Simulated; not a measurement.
# Si: a line through a two-coordinate scan, part 2 of 2

One line of a two-coordinate grid on Si (Fd-3m, No. 227; 4 atoms in the cell): amplitude of mode 4 (145 cm⁻¹) is varied, at amplitude of mode 9 (447 cm⁻¹) = −0.030 Å.

DFT PBE, scalar-relativistic, plane waves, PAW. Earlier steps stand in the parts before.

## 7. Grid point (−0.029 Å, −0.030 Å)

input.yaml reads:

```yaml
crystal:
  lattice:
    - [0.0, -2.7347607592, -2.7347607592]
    - [0.0, 2.7347607592, -2.7347607592]
    - [5.4695215184, 0.0, 0.0]
  atoms:
    - { symbol: Si, position: [0.5071817367, 0.5015331524, 0.0] }
    - { symbol: Si, position: [-0.0071817367, -0.0015331524, 0.5] }
    - { symbol: Si, position: [0.9967755408, 0.4869608638, 0.25] }
    - { symbol: Si, position: [0.5032244592, 0.0130391362, 0.75] }
basis:
  ecutwfc: 420
kpoints:
  mp_grid: { grid: [8, 8, 6] }
hamiltonian:
  xc: pbe
  pseudopotentials: { kind: paw, paw: { folder: soft_1 } }
scf:
  occupations: { method: gaussian, width: 0.05 }
output:
  forces: true
  stress: true
  eigenvalues: true
```

Command:

```console
> dft run input.yaml --threads 1 --pin off --max-ram 2048MiB --backend cpu --events-out ev --progress --plain --runs-dir out
```

Log (excerpt; [...] marks lines left out):

```text
Warning: RAYON_NUM_THREADS=1 ignored (pool sized by the plan → 1); use --threads N
[...]
Pseudopotentials: kind: paw
Pseudopotential: Si, paw, valence charge 4, recommended cutoff 420 eV (normal), <dir>
Functional definition: PBE
[...]
Crystal: 4 atoms, lattice volume = 81.812 Å³
Basis set: ecut = 420 eV, 1611 PW (Γ), exchange–correlation on 54×54×80 points (8 copies of the dense FFT grid, shifted against one another)
Bands: 12, of which v1, the nominal top of the filled ones, is band 8 counted from 1 (7 counted from 0)
Symmetry: 2 space group operations
Space group: P21 (ITA 4), of the structure as read, at distance tolerance 4.3e-5 Å
k-points: 136 of 384 (time reversal used)
[...]
SCF iter   1: F=—  HF=-2543.541563 eV  |F-HF|=—  |Δ(HF+E_count)|=         —  Δρ=4.52e-2  dr2=1.51e0  ethr=3.10e-3  ⟨swp⟩=7.3  Hψ=13059  notcnv=0
[...]
SCF iter   7: F=-2543.204093 eV  HF=-2543.204093 eV  |F-HF|=4.24e-9  |Δ(HF+E_count)|=   1.32e-7  Δρ=4.40e-6  dr2=2.05e-8  ethr=6.25e-10  ⟨swp⟩=6.9  Hψ=9045  notcnv=0
[...]
SCF converged after 7 iterations
Free energy (F): -2543.204093 eV
[...]
E sigma→0 (E₀):  -2543.204093 eV
Fermi energy:    6.302523 eV
[...]
--- Forces (eV/Å), atoms counted from 1 ---
  atom   1  Si     0.01164132     0.58551544     0.02282305
  atom   2  Si     0.01164132    -0.58551544    -0.02282305
  atom   3  Si    -0.01164182     0.08640759    -0.64850017
  atom   4  Si    -0.01164182    -0.08640759     0.64850017
[...]
--- Stress (GPa, compression-positive) ---
        0.210157       0.000000       0.000000
        0.000000       0.186976      -0.026454
        0.000000      -0.026454       0.082719
  P = ⅓ Tr σ = 0.1600 GPa (1.600 kbar)
--- Band table (eV; the first three rows and the last of 136) ---
  k-point 0: bands = ["-5.8249", "-1.7607", "-1.7558", "3.1969", "3.2030", "5.9847", "6.0005", "6.0052", "6.7329", "6.7470", "8.5442", "8.5586"]
[...]
```

It took 27 s on 1 thread of Arm Neoverse N1, shared host; peak memory 0.41 GiB.

On the map this point reads 41 meV.

## 8. The run at (0.000 Å, −0.030 Å)

input.yaml reads:

```yaml
crystal:
  lattice:
    - [0.0, -2.7347607592, -2.7347607592]
    - [0.0, 2.7347607592, -2.7347607592]
    - [5.4695215184, 0.0, 0.0]
  atoms:
    - { symbol: Si, position: [0.5052030979, 0.4942470081, 0.0] }
    - { symbol: Si, position: [-0.0052030979, 0.0057529919, 0.5] }
    - { symbol: Si, position: [0.9947969021, 0.4942470081, 0.25] }
    - { symbol: Si, position: [0.5052030979, 0.0057529919, 0.75] }
basis:
  ecutwfc: 420
kpoints:
  mp_grid: { grid: [8, 8, 6] }
hamiltonian:
  xc: pbe
  pseudopotentials: { kind: paw, paw: { folder: soft_1 } }
scf:
  occupations: { method: gaussian, width: 0.05 }
output:
  forces: true
  stress: true
  eigenvalues: true
  write_density: true
  write_potential: true
  elf: true
  volumetric_format: npy
```

Command:

```console
> dft run input.yaml --threads 1 --pin off --max-ram 2048MiB --backend cpu --events-out ev --progress --plain --runs-dir out
```

Log (excerpt; [...] marks lines left out):

```text
Warning: RAYON_NUM_THREADS=1 ignored (pool sized by the plan → 1); use --threads N
[...]
[... 3 set-up lines as earlier in the session ...]
[...]
Crystal: 4 atoms, lattice volume = 81.812 Å³
Basis set: ecut = 420 eV, 1611 PW (Γ), exchange–correlation on 54×54×80 points (8 copies of the dense FFT grid, shifted against one another)
Bands: 12, of which v1, the nominal top of the filled ones, is band 8 counted from 1 (7 counted from 0)
Symmetry: 4 space group operations
Space group: P2221 (ITA 17), of the structure as read, at distance tolerance 4.3e-5 Å
k-points: 100 of 384 (time reversal used)
[...]
SCF iter   1: F=—  HF=-2543.545471 eV  |F-HF|=—  |Δ(HF+E_count)|=         —  Δρ=4.52e-2  dr2=1.52e0  ethr=3.10e-3  ⟨swp⟩=7.4  Hψ=9606  notcnv=0
[...]
SCF iter   7: F=-2543.207764 eV  HF=-2543.207764 eV  |F-HF|=4.23e-9  |Δ(HF+E_count)|=   1.28e-7  Δρ=3.03e-6  dr2=7.15e-9  ethr=6.25e-10  ⟨swp⟩=10.7  Hψ=9730  notcnv=0
[...]
SCF converged after 7 iterations
Free energy (F): -2543.207764 eV
[...]
E sigma→0 (E₀):  -2543.207764 eV
Fermi energy:    6.298759 eV
[...]
--- Forces (eV/Å), atoms counted from 1 ---
  atom   1  Si     0.00492478     0.61817313    -0.03110031
  atom   2  Si     0.00492478    -0.61817313     0.03110031
  atom   3  Si    -0.00492478     0.03110031    -0.61817313
  atom   4  Si    -0.00492478    -0.03110031     0.61817313
[...]
--- Stress (GPa, compression-positive) ---
        0.244203      -0.000000       0.000000
        0.000000       0.166139      -0.013198
        0.000000      -0.013198       0.166139
  P = ⅓ Tr σ = 0.1922 GPa (1.922 kbar)
--- Band table (eV; the first three rows and the last of 100) ---
  k-point 0: bands = ["-5.8256", "-1.7599", "-1.7588", "3.1961", "3.2004", "5.9984", "6.0017", "6.0028", "6.7297", "6.7328", "8.5425", "8.5596"]
[...]
```

Wall time 27 s (1 thread of Arm Neoverse N1, shared host); peak memory 0.38 GiB.

Density in a lattice plane of the grid's cell (edges 3.87 and 5.47 Å, at 0.006 of the third edge), which holds Si.

Ten even steps from ' ' (0.02 e/Å³) to '@' (0.57 e/Å³):
```
        ..::--======--::..      
      ..::--==++**++==--::..    
    ....--==++++++++++==--::..  
....::--==++==------==++==--::..
::::--==****==::::::==****++--::
====++**##%%**==::==**%%%%##++==
****##%%@@@@%%**++**%%@@@@@@%%**
++**%%@@@@%%##******%%@@@@@@%%**
::==**%%##**++======++##%%%%**==
::::==****==--::::::--++****==::
----==++==--::......::--==++==--
++++++==--....      ..::--==++++
**++==--::..          ..::--==++
====--::..              ..::--==
::::....                  ....::
....                        ....
                                
                                
              ........          
          ....::::::....        
```
Columns run along the first of these edges and rows up along the second, over one cell in 16 and 20 even steps from the bottom left corner. Atoms in the plane (fractional): Si at (0.99, 0.50), Si at (0.51, 0.75).

ELF in the same plane.

Ten even steps from ' ' (0.01) to '@' (0.95):
```
      ..::==++******++==::..    
    ..::--++++******++++--::..  
  ..::--==================--::..
::--==++**++----==----==**++==--
==++##%%%%##====++====**%%%%##++
**##%%@@@@%%**==--==**%%@@@@%%##
**##@@@@@@@@%%**==++%%@@@@@@@@##
==**%%@@@@@@@@##**##@@@@@@@@%%++
--==**%%@@@@%%##**##%%@@@@%%**==
++====##%%%%##++==++##%%%%**====
==----++**++==--::--==++**==----
==========--::..  ..::--========
****++++--::..      ..::--++++**
****++==::..          ..::==++**
====--::..              ..::--==
::::....                  ....::
                                
                                
          ....::::::....        
        ..::--======--::..      
```
Columns run along the first of these edges and rows up along the second, over one cell in 16 and 20 even steps from the bottom left corner. Atoms in the plane (fractional): Si at (0.99, 0.50), Si at (0.51, 0.75).

Both are smooth fields of the valence electrons: close to the nuclei they are not physical.

The highest ELF values outside the cores: 0.95 on the Si–Si line, 1.1 Å from Si.

Energy on the map's scale: 37 meV.

## 9. Results

What follows sums up all 2 parts.

```
amplitude of mode 4 (145 cm⁻¹), largest displacement (Å)  step  energy (meV)  slope (meV per Å)  pressure (GPa)  band gap on the k-mesh (eV)  largest force on an atom (eV/Å)
                                                  −0.117     3            98              −1074           −0.30                        0.548                            0.796
                                                  −0.088     4            71               −786           −0.09                        0.586                            0.741
                                                  −0.059     6            52               −513            0.06                        0.607                            0.694
                                                  −0.029     7            41               −252            0.16                        0.596                            0.654
                                                   0.000     8            37                  0            0.19                        0.592                            0.619
                                                   0.029     –            41                  –            0.16                        0.596                            0.654
                                                   0.059     –            52                513            0.06                        0.607                            0.694
                                                   0.088     –            71                786           −0.09                        0.586                            0.741
                                                   0.117     –            98               1074           −0.30                        0.548                            0.796
```

Energies count from the relaxed high-symmetry cell. Rows without a step come from runs not printed here or follow by symmetry. Slopes come from the forces (and the stress, where the cell changes), not from differences of energies.

| run | outcome |
| --- | --- |
| step 5, run with symmetry.detect false, accuracy medium (against step 4) | 0.0 meV/atom |

Along the line the energy is lowest at 0.000 Å, 37 meV from the zero. Three points round the minimum, joined by a parabola, put the minimum at 0.0000 Å, with a curvature of about 8600 meV per Å². The highest point computed, at −0.117 Å, lies 61 meV above the lowest. This is one cut through a surface in two coordinates; the map's lowest point lies off it. With the other coordinates free, the energies away from the reference would be the same or lower.

The gaps are Kohn-Sham values of a semilocal functional, not quasiparticle or optical gaps. Such gaps usually fall short of the measured ones.
